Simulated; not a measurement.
# CuO: how settings move the results, part 2 of 4

This session on CuO sets out to relax the cell with several choices of functional.

DFT r2SCAN, scalar-relativistic, plane waves, PAW for the base; runs at other levels say so in their headings and inputs. The steps go on from the part before. Steps at another level of theory say so in their titles or inputs.

### Step 4. Relaxing with functional PBEsol

File input.yaml:

```yaml
crystal:
  lattice:
    - [1.990968, -2.15355, 0.0]
    - [1.990968, 2.15355, 0.0]
    - [0.0, 0.0, 5.155928]
  atoms:
    - { symbol: Cu, position: [0.0, 0.5, 0.0], spin: 0.69 }
    - { symbol: Cu, position: [0.5, 0.0, 0.5], spin: 0.69 }
    - { symbol: O, position: [0.5, 0.5, 0.25], spin: 0.36 }
    - { symbol: O, position: [0.5, 0.5, 0.75], spin: 0.36 }
basis:
  ecutwfc: 420
kpoints:
  mp_grid: { grid: [14, 14, 8] }
hamiltonian:
  xc: pbesol
scf:
  occupations: { method: gaussian, width: 0.1 }
output:
  forces: true
  stress: true
  eigenvalues: true
  populations: true
magnetization:
  spin_polarized: true
relax:
  adjacent_minimum: "off"
  f_tol: 0.01
  max_steps: 60
  cell: { stress_tol: 0.05 }
```

On the command line:

```bash
dft run input.yaml --threads 1 --pin off --max-ram 2560MiB --backend cpu --events-out ev --progress --plain --runs-dir out
```

Output:

```text
Warning: RAYON_NUM_THREADS=1 ignored (pool sized by the plan → 1); use --threads N
Engine: dft, x86_64-unknown-linux-gnu
Pseudopotentials: kind: paw
Pseudopotential: Cu, paw, valence charge 19, recommended cutoff 420 eV (normal), Cu.paw
Pseudopotential: O, paw, valence charge 6, recommended cutoff 420 eV (normal), O.paw
Functional definition: PBEsol
  exchange = pbesol_x
  correlation = pbesol_c
Crystal: 4 atoms, lattice volume = 44.214 Å³
Basis set: ecut = 420 eV, 841 PW (Γ), exchange–correlation on 40×40×72 points (8 copies of the dense FFT grid, shifted against one another)
Bands: 32, of which v1, the nominal top of the filled ones, is band 25 counted from 1 (24 counted from 0)
Symmetry: 8 space group operations
Space group: Cccm (ITA 66), of the structure as read, at distance tolerance 3.5e-5 Å
Magnetic group: BNS 66.491 (UNI 589), of the structure as read, at distance tolerance 3.5e-5 Å
k-points: 285 of 1568
Non-local potential: Cu, projectors of the file, l = 0: 3, l = 1: 2, l = 2: 3, l = 3: 1
Non-local potential: O, projectors of the file, l = 0: 2, l = 1: 2, l = 2: 1
PAW form: soft (Blöchl's): semilocal exchange-correlation on the pseudo side does not see the compensation charge
PAW frozen core: Cu, regenerated for the run's functional, and the local potential with it (the file was generated under x = pbe(κ = 0.804, μ = 0.2195149727645171), c = pbe(β = 0.06672455060314922))
PAW frozen core: O, regenerated for the run's functional, and the local potential with it (the file was generated under x = pbe(κ = 0.804, μ = 0.2195149727645171), c = pbe(β = 0.06672455060314922))
PAW one-centre angular grid: Cu, 590 points (default); XC on 64 Gauss nodes
PAW one-centre angular grid: O, 110 points (default); XC on 64 Gauss nodes
Initial density: superposition of atomic densities (chi_scale 0.1, normalization cell, long waves kept (reshape's long-wave potential 0.00 eV rms))
Starting moments: Σ|m| = 2.1 μB on 4 of 4 sites
Initial wavefunctions: pseudopotential atomic-orbital guess
Functional: x = pbesol(κ = 0.804, μ = 0.12345679012345678), c = pbesol(β = 0.046)
iter 1 solved again at ethr=1.01e-3 eV; its pass at ethr=3.10e-3 eV (dr2=5.03e-1 eV) is discarded
SCF iter   1: F=—  HF=-14296.107553 eV  |F-HF|=—  |Δ(HF+E_count)|=         —  Δρ=6.40e-2 (↑6.40e-2 ↓5.16e-2)  dr2=5.09e-1  dr2_m=9.99e-1  M=0.642 μB ∫|m|=0.734 μB  β_m=0.30  ethr=1.01e-3  ⟨swp⟩=1.0  Hψ=86488  notcnv=0
preconditioner: auto → Kerker (q_TF=auto, 2.785 Å⁻¹)  [metal: Δε(μ)=0.007 eV  Ē_g=12.951 eV  σ=0.100 eV  W_gap=0.04  n_scr=16 (ndim 8)  ℏωp=32.6 eV  f_vac=0.007  D(μ)=2.14/eV (n_scr^D=18)]
spin=Collinear: Kerker preconditioning applied to the charge; magnetization (m = ρ↑ − ρ↓) channel mixes plain (no charge-response kernel on spin).
SCF iter   2: F=—  HF=-14296.251529 eV  |F-HF|=—  |Δ(HF+E_count)|=   1.44e-1  Δρ=5.00e-2 (↑5.00e-2 ↓3.22e-2)  dr2=2.22e-1  dr2_m=5.19e-1  M=0.601 μB ∫|m|=0.687 μB  β_m=0.30  ethr=1.01e-3  ⟨swp⟩=2.0  Hψ=22221  notcnv=0  defer=1
SCF iter   3: F=—  HF=-14296.392880 eV  |F-HF|=—  |Δ(HF+E_count)|=   1.41e-1  Δρ=3.61e-2 (↑3.61e-2 ↓2.37e-2)  dr2=9.62e-2  dr2_m=3.02e-1  M=0.547 μB ∫|m|=0.626 μB  β_m=0.30  ethr=4.45e-4  ⟨swp⟩=2.6  Hψ=31876  notcnv=0  defer=1077
SCF iter   4: F=—  HF=-14296.485074 eV  |F-HF|=—  |Δ(HF+E_count)|=   9.22e-2  Δρ=2.46e-2 (↑2.46e-2 ↓1.78e-2)  dr2=3.09e-2  dr2_m=1.77e-1  M=0.502 μB ∫|m|=0.575 μB  β_m=0.30  ethr=1.92e-4  ⟨swp⟩=2.0  Hψ=26964  notcnv=0  defer=1077
SCF iter   5: F=—  HF=-14296.491557 eV  |F-HF|=—  |Δ(HF+E_count)|=   6.48e-3  Δρ=1.84e-2 (↑1.84e-2 ↓1.58e-2)  dr2=5.52e-3  dr2_m=1.17e-1  M=0.451 μB ∫|m|=0.517 μB  β_m=0.30  ethr=6.19e-5  ⟨swp⟩=1.0  Hψ=17111  notcnv=0  defer=1078
SCF iter   6: F=—  HF=-14296.499682 eV  |F-HF|=—  |Δ(HF+E_count)|=   8.12e-3  Δρ=1.46e-2 (↑1.35e-2 ↓1.46e-2)  dr2=4.13e-4  dr2_m=7.99e-2  M=0.407 μB ∫|m|=0.466 μB  β_m=0.30  ethr=1.10e-5  ⟨swp⟩=2.0  Hψ=26147  notcnv=0  defer=1078
SCF iter   7: F=—  HF=-14296.506306 eV  |F-HF|=—  |Δ(HF+E_count)|=   6.62e-3  Δρ=1.25e-2 (↑1.06e-2 ↓1.25e-2)  dr2=1.49e-3  dr2_m=5.40e-2  M=0.371 μB ∫|m|=0.425 μB  β_m=0.30  ethr=8.26e-7  ⟨swp⟩=2.0  Hψ=27096  notcnv=0  defer=1095
SCF iter   8: F=—  HF=-14296.510052 eV  |F-HF|=—  |Δ(HF+E_count)|=   3.75e-3  Δρ=9.78e-3 (↑9.78e-3 ↓9.01e-3)  dr2=3.23e-4  dr2_m=3.57e-2  M=0.344 μB ∫|m|=0.391 μB  β_m=0.30  ethr=8.26e-7  ⟨swp⟩=2.0  Hψ=26811  notcnv=0  defer=1101
SCF iter   9: F=—  HF=-14296.512733 eV  |F-HF|=—  |Δ(HF+E_count)|=   2.68e-3  Δρ=7.99e-3 (↑7.78e-3 ↓7.99e-3)  dr2=5.76e-5  dr2_m=2.52e-2  M=0.317 μB ∫|m|=0.360 μB  β_m=0.30  ethr=6.46e-7  ⟨swp⟩=2.3  Hψ=28583  notcnv=0  defer=1117
Mixer restart at iter 9: flushing history
spin-set hold released at iteration 9 (site moments contracting): the magnetisation degrees of freedom join the quasi-Newton model from the next iteration; the mixer history was flushed
SCF iter  10: F=—  HF=-14296.514675 eV  |F-HF|=—  |Δ(HF+E_count)|=   1.94e-3  Δρ=6.69e-3 (↑6.58e-3 ↓6.69e-3)  dr2=3.10e-5  dr2_m=1.79e-2  M=0.294 μB ∫|m|=0.333 μB  β_m=0.40  ethr=1.15e-7  ⟨swp⟩=2.1  Hψ=28497  notcnv=0  defer=1117
SCF iter  11: F=—  HF=-14296.519397 eV  |F-HF|=—  |Δ(HF+E_count)|=   4.72e-3  Δρ=3.28e-3 (↑3.01e-3 ↓3.28e-3)  dr2=5.17e-5  dr2_m=4.00e-3  M=0.205 μB ∫|m|=0.228 μB  β_m=0.82  ethr=6.19e-8  ⟨swp⟩=3.0  Hψ=37722  notcnv=0  defer=1117
SCF iter  12: F=—  HF=-14296.521999 eV  |F-HF|=—  |Δ(HF+E_count)|=   2.60e-3  Δρ=1.75e-3 (↑1.75e-3 ↓7.94e-4)  dr2=1.13e-3  dr2_m=3.22e-4  M=0.095 μB ∫|m|=0.103 μB  β_m=0.68  ethr=6.19e-8  ⟨swp⟩=3.0  Hψ=39457  notcnv=0  defer=1119
SCF iter  13: F=—  HF=-14296.521837 eV  |F-HF|=—  |Δ(HF+E_count)|=   1.61e-4  Δρ=1.00e-3 (↑6.09e-4 ↓1.00e-3)  dr2=1.32e-4  dr2_m=2.26e-4  M=0.086 μB ∫|m|=0.093 μB  β_m=0.77  ethr=6.19e-8  ⟨swp⟩=3.2  Hψ=36516  notcnv=0  defer=1119
SCF iter  14: F=—  HF=-14296.522214 eV  |F-HF|=—  |Δ(HF+E_count)|=   3.77e-4  Δρ=9.32e-5 (↑9.32e-5 ↓8.83e-5)  dr2=1.11e-6  dr2_m=2.87e-6  M=0.004 μB ∫|m|=0.004 μB  β_m=0.88  ethr=6.19e-8  ⟨swp⟩=2.6  Hψ=33959  notcnv=0  defer=1119
SCF iter  15: F=—  HF=-14296.522216 eV  |F-HF|=—  |Δ(HF+E_count)|=   1.27e-6  Δρ=5.58e-5 (↑5.58e-5 ↓3.33e-5)  dr2=8.24e-7  dr2_m=4.62e-7  M=-0.002 μB ∫|m|=0.002 μB  β_m=0.94  ethr=2.22e-9  ⟨swp⟩=2.0  Hψ=31575  notcnv=0  defer=1119
SCF iter  16: F=—  HF=-14296.522216 eV  |F-HF|=—  |Δ(HF+E_count)|=   4.52e-7  Δρ=1.28e-5 (↑5.97e-6 ↓1.28e-5)  dr2=1.01e-7  dr2_m=1.00e-8  M=-0.000 μB ∫|m|=0.001 μB  β_m=0.85  ethr=1.65e-9  ⟨swp⟩=2.3  Hψ=27882  notcnv=0  defer=1119
SCF iter  17: F=—  HF=-14296.522216 eV  |F-HF|=—  |Δ(HF+E_count)|=  3.97e-10  Δρ=3.47e-6 (↑3.47e-6 ↓2.45e-6)  dr2=1.04e-8  dr2_m=1.01e-9  M=-0.000 μB ∫|m|=0.000 μB  β_m=0.93  ethr=2.00e-10  ⟨swp⟩=7.5  Hψ=65545  notcnv=0
SCF iter  18: F=—  HF=-14296.522216 eV  |F-HF|=—  |Δ(HF+E_count)|=   8.61e-9  Δρ=3.21e-6 (↑2.65e-6 ↓3.21e-6)  dr2=1.17e-8  dr2_m=1.86e-10  M=-0.000 μB ∫|m|=0.000 μB  β_m=0.96  ethr=2.09e-11  ⟨swp⟩=3.0  Hψ=45590  notcnv=0
SCF iter  19: F=-14296.522216 eV  HF=-14296.522216 eV  |F-HF|=7.82e-11  |Δ(HF+E_count)|=  2.24e-10  Δρ=7.55e-7 (↑7.55e-7 ↓5.06e-7)  dr2=4.43e-10  dr2_m=1.56e-11  M=-0.000 μB ∫|m|=0.000 μB  ethr=2.09e-11  ⟨swp⟩=3.0  Hψ=42551  notcnv=0
WARN: the starting moments were not kept: the SCF closed with an absolute magnetisation of 1.3e-5 μB, where they sum to 2.1 μB in size (4 sites). That is at most 0.1 of that sum. Measured as dr2_m measures the in/out step, that magnetisation stands 1.5e-10 eV from none, at or under the dr2_threshold of 1.0e-7 eV: it is no larger than a step whose dr2_m would equal this threshold. The system may hold no moment; this SCF shows only that its start led to no more than that. To try another start: raise the starting moments (crystal.atoms[].spin, magnetization.per_species, magnetization.initial_magnetization, or on a non-collinear deck that types none of these the spinor_matrix: blocks that start its atoms; where the total moment is fixed, keep their sum and leave initial_magnetization as it is; typed ones take the place of any that the run laid by itself, positive ones on a crystal's lanthanoids without a Hubbard term where scf.initial_density.shell_occupations: [] is typed) or, if the notice of its spin-set hold's release reads "site moments contracting" or "site moments show no strong build", lengthen the hold (scf.mixing.spin_hold: { on: { confirm: 4 } }). Each may lead to a state that holds a moment. A second SCF, from the converged charge density, with the starting moments and any scf.initial_density.shell_occupations laid on it anew, would have followed, and was not run: the deck does not ask for one (magnetization.retry_lost_moments is false, the default). To let it run, set magnetization.retry_lost_moments: true and run the deck again, where that key's refused combinations let it; where memory then withholds it, that run's warning says so.
SCF 1 converged in 19 iterations: F = -14296.522216 eV  dr2 = 4.43e-10
relax step   1: F+E_penalty+E_count = -14296.52221613 eV  Δ(F+E_penalty+E_count) = +0.000e0 eV  max|allowed force component| = 2.220e-16 eV/Å  Δτ_max = 0.0000 Å  P = -6.053 GPa  Ω = 44.214 Å³  (19 SCF iters, dr2 threshold 1.00e-7 eV, accepted)
[... from here on, the SCF cycles and remarks between the steps are left out ...]
relax step   2: F+E_penalty+E_count = -14296.54976574 eV  Δ(F+E_penalty+E_count) = -2.755e-2 eV  max|allowed force component| = 3.053e-16 eV/Å  Δτ_max = 0.0000 Å  P = -3.166 GPa  Ω = 43.417 Å³  energy of the carried Pulay correction = +3.402e-3 eV  (11 SCF iters, dr2 threshold 4.00e-7 eV, accepted)
relax step   3: F+E_penalty+E_count = -14296.56302329 eV  Δ(F+E_penalty+E_count) = -1.326e-2 eV  max|allowed force component| = 1.388e-16 eV/Å  Δτ_max = 0.0000 Å  P = +0.332 GPa  Ω = 42.571 Å³  energy of the carried Pulay correction = +7.090e-3 eV  (11 SCF iters, dr2 threshold 4.00e-7 eV, accepted)
relax step   4: F+E_penalty+E_count = -14296.56384030 eV  Δ(F+E_penalty+E_count) = -8.170e-4 eV  max|allowed force component| = 4.996e-16 eV/Å  Δτ_max = 0.0000 Å  P = -0.047 GPa  Ω = 42.702 Å³  energy of the carried Pulay correction = +6.504e-3 eV  (10 SCF iters, dr2 threshold 4.00e-7 eV, accepted)
relax step   5: F+E_penalty+E_count = -14296.56389924 eV  Δ(F+E_penalty+E_count) = -5.894e-5 eV  max|allowed force component| = 1.388e-16 eV/Å  Δτ_max = 0.0000 Å  P = -0.015 GPa  Ω = 42.690 Å³  energy of the carried Pulay correction = +6.554e-3 eV  (5 SCF iters, dr2 threshold 1.78e-8 eV, accepted)
relax step   6: F+E_penalty+E_count = -14296.55952305 eV  Δ(F+E_penalty+E_count) = +4.376e-3 eV  max|allowed force component| = 1.388e-16 eV/Å  Δτ_max = 0.0000 Å  P = -0.186 GPa  Ω = 42.690 Å³  stress off target by 3.44e-1 GPa  SCF on the basis re-selected at this cell (its energy is not comparable with the rows above)  (7 SCF iters)
relax step   7: F+E_penalty+E_count = -14296.56007926 eV  Δ(F+E_penalty+E_count) = -5.562e-4 eV  max|allowed force component| = 3.053e-16 eV/Å  Δτ_max = 0.0000 Å  P = +0.003 GPa  Ω = 42.649 Å³  energy of the carried Pulay correction = +1.778e-4 eV  (8 SCF iters, dr2 threshold 2.96e-7 eV, accepted)
relax step   8: F+E_penalty+E_count = -14296.55998576 eV  Δ(F+E_penalty+E_count) = +9.350e-5 eV  max|allowed force component| = 3.053e-16 eV/Å  Δτ_max = 0.0000 Å  P = +0.002 GPa  Ω = 42.649 Å³  stress off target by 7.37e-2 GPa  SCF on the basis re-selected at this cell (its energy is not comparable with the rows above)  (7 SCF iters)
relax step   9: F+E_penalty+E_count = -14296.56003535 eV  Δ(F+E_penalty+E_count) = -4.958e-5 eV  max|allowed force component| = 8.327e-17 eV/Å  Δτ_max = 0.0000 Å  P = -0.001 GPa  Ω = 42.652 Å³  energy of the carried Pulay correction = -1.089e-5 eV  (6 SCF iters, dr2 threshold 1.36e-8 eV, accepted)
relax step  10: F+E_penalty+E_count = -14296.56006724 eV  Δ(F+E_penalty+E_count) = -3.190e-5 eV  max|allowed force component| = 8.327e-17 eV/Å  Δτ_max = 0.0000 Å  P = -0.000 GPa  Ω = 42.652 Å³  stress off target by 2.63e-2 GPa  SCF on the basis re-selected at this cell (its energy is not comparable with the rows above)  (6 SCF iters)
basis re-selected at this cell: Δ(F+E_penalty+E_count) = -3.190e-5 eV, ΔP = +0.001 GPa vs the last step (what re-selecting the basis moved, of the pressure what is left beyond the Pulay correction that the steps carried, after the strain that the cell walked since its last selection, with what the two solves' SCF thresholds leave and, on support functions, any second-order correction that the steps lacked; it is no measure of the basis error at this ecutwfc). This SCF's stress stands 2.63e-2 GPa from its target on what of the cell is left free (relax.cell.stress_tol is 5.00e-2 GPa) and its largest allowed force component is 8.33e-17 eV/Å (relax.f_tol is 1.00e-2 eV/Å): within both
SCF converged after 6 iterations
Magnetization: 0.0000 μB (25.0000 up, 25.0000 down)
Absolute magnetization: 0.0000 μB (∫|ρ↑−ρ↓|, with the PAW one-centre terms)
Spin contamination: 0.0000 ħ² per cell (⟨S²⟩ above its minimum at these occupations)
Per-site moments (μB) at R_I (Å): [(5.952449603571133e-7, 0.7950304205306047), (5.952449607709838e-7, 0.7950304205306047), (3.3303674735913575e-7, 0.7950304205306047), (3.330367474934082e-7, 0.7950304205306047)]
Free energy (F): -14296.560067 eV
Harris-Foulkes:  -14296.560067 eV  (|F-HF|=1.27e-11)
Internal energy: -14296.547265 eV  (E = F + TS)
E sigma→0 (E₀):  -14296.553666 eV
Entropy (-TS):   -0.012803 eV (-3.201 meV/atom)
Fermi energy:    11.443767 eV
--- Per-component energies (eV) ---
  E_band       = -904.141517
  E_kinetic    = 942.090477
  E_local      = -10012.037419  (includes V_loc(G=0)·N_el)
  E_nonlocal   = 879.603227
  E_hartree    = 4330.235036
  E_xc         = -320.952765
  E_vxc        = -414.111933  (∫ρ·V_xc dr)
  E_paw        = -3552.106941  (= ΣΔE_a)
  E_vpaw       = -960.161339  (= ΣTr[D̂ρ^β])
  E_aug_tail   = 0.005430  (compensation charges beyond the density's cutoff)
  E_ewald      = -6563.867289
  E_core_change = 0.482980  (= ΣΔE_core)
  E_smearing   = -0.012803  (= −TS)
  E_closure    = -0.000000  (closes the sum)
  Σ components = -14296.560067   (vs F -14296.560067, Δ=0.00e0)
--- Forces (eV/Å), atoms counted from 1 ---
  atom   1  Cu     0.00000000    -0.00000000    -0.00000000
  atom   2  Cu     0.00000000     0.00000000     0.00000000
  atom   3  O     -0.00000000     0.00000000     0.00000000
  atom   4  O      0.00000000    -0.00000000     0.00000000
  max |Σ_I F_I| component: 2.21e-29 eV/Å
--- Stress (GPa, compression-positive) ---
        0.025915      -0.000000      -0.000000
       -0.000000      -0.026286      -0.000000
       -0.000000      -0.000000      -0.000498
  P = ⅓ Tr σ = -0.0003 GPa (-0.003 kbar)
--- Band table (eV; the first three rows and the last of 570) ---
  k-point 0 ↑: bands = ["-101.0961", "-101.0957", "-58.7453", "-58.7453", "-58.7057", "-58.6987", "-58.4071", "-58.4071", "-8.7035", "-7.2591", "2.8194", "5.6740", "5.6822", "7.4486", "7.7516", "7.7525", "7.9384", "8.2773", "8.7359", "8.9253", "8.9286", "8.9541", "9.0509", "9.4319", "12.1269", "12.1364", "12.8553", "17.3926", "18.8083", "24.6491", "25.9990", "26.0033"]
[... 3 lines left out ...]
--- Relaxed structure (7 steps of the walk, 7 accepted, 3 SCFs on fresh bases) ---
  F+E_penalty+E_count = -14296.56006724 eV   max|allowed force component| = 8.327e-17 eV/Å   (the final SCF, on the basis selected at the relaxed cell)
  cell:  # Å, volume = 42.6517 Å³
    - [2.042511318578721, -2.050357226148353, 7.203995283782211e-18]
    - [2.042511318578721, 2.050357226148353, -7.203995283782226e-18]
    - [-1.9938247621371084e-32, -1.7247466274533072e-17, 5.092284549091684]
  atoms:
    - { symbol: Cu, position: [2.9750655317156517e-36, 0.5, 9.62964972193618e-35] }
    - { symbol: Cu, position: [0.5, 2.10298308687078e-18, 0.49999999999999994] }
    - { symbol: O, position: [0.5, 0.5, 0.24999999999999997] }
    - { symbol: O, position: [0.5, 0.5, 0.75] }
--- Löwdin populations: 4 sites ---
  site symbol       q [e]    m [muB]
     0     Cu     18.0190     0.0000
     1     Cu     18.0190     0.0000
     2      O      6.8664     0.0000
     3      O      6.8664     0.0000
  spilling = 0.004583 (of n_electrons = 50.000000)
```

Run time: 3.8 min. Hardware: 1 thread of Intel Xeon 6975P-C (Granite Rapids), shared host; peak memory 0.82 GiB.

Step by step:

| step | E - E(step 1) (eV/cell) | largest force component (eV/Å) | pressure (GPa) | volume (Å³) |
| --- | --- | --- | --- | --- |
| 1 | 0.0000 | 0.0000 | -6.05 | 44.21 |
| 2 | -0.0276 | 0.0000 | -3.17 | 43.42 |
| 3 | -0.0408 | 0.0000 | 0.33 | 42.57 |
| 4 | -0.0416 | 0.0000 | -0.05 | 42.70 |
| 5 | -0.0417 | 0.0000 | -0.01 | 42.69 |
| 6 | -0.0373 | 0.0000 | -0.19 | 42.69 |
| 7 | -0.0379 | 0.0000 | 0.00 | 42.65 |
| 8 | -0.0378 | 0.0000 | 0.00 | 42.65 |
| 9 | -0.0378 | 0.0000 | 0.00 | 42.65 |
| 10 | -0.0379 | 0.0000 | 0.00 | 42.65 |

Step 1 is the start. Steps 6, 8, 10 each repeat the geometry before them on a plane-wave basis chosen anew, so the energy can jump there without any move.

Lengths and angles in the start's conventional setting:

|  | before | after | change |
| --- | --- | --- | --- |
| a (Å) | 3.982 | 4.085 | +2.6 % |
| b (Å) | 4.307 | 4.101 | -4.8 % |
| c (Å) | 5.156 | 5.092 | -1.2 % |
| volume (Å³/atom) | 11.05 | 10.66 | -3.5 % |
| shortest distance (Å) | 1.952 | 1.927 | -1.3 % |
| space group (0.01 Å) | Cccm | Cccm | same |

Forces and stress were held to the start's 8 operations: a distortion of lower symmetry was not tested.

Result: -3574.1384 eV/atom at zero smearing, volume 10.66 Å³/atom and no gap on the mesh. The log warns that the starting moments were lost.

(Continued in part 3 of 4.)
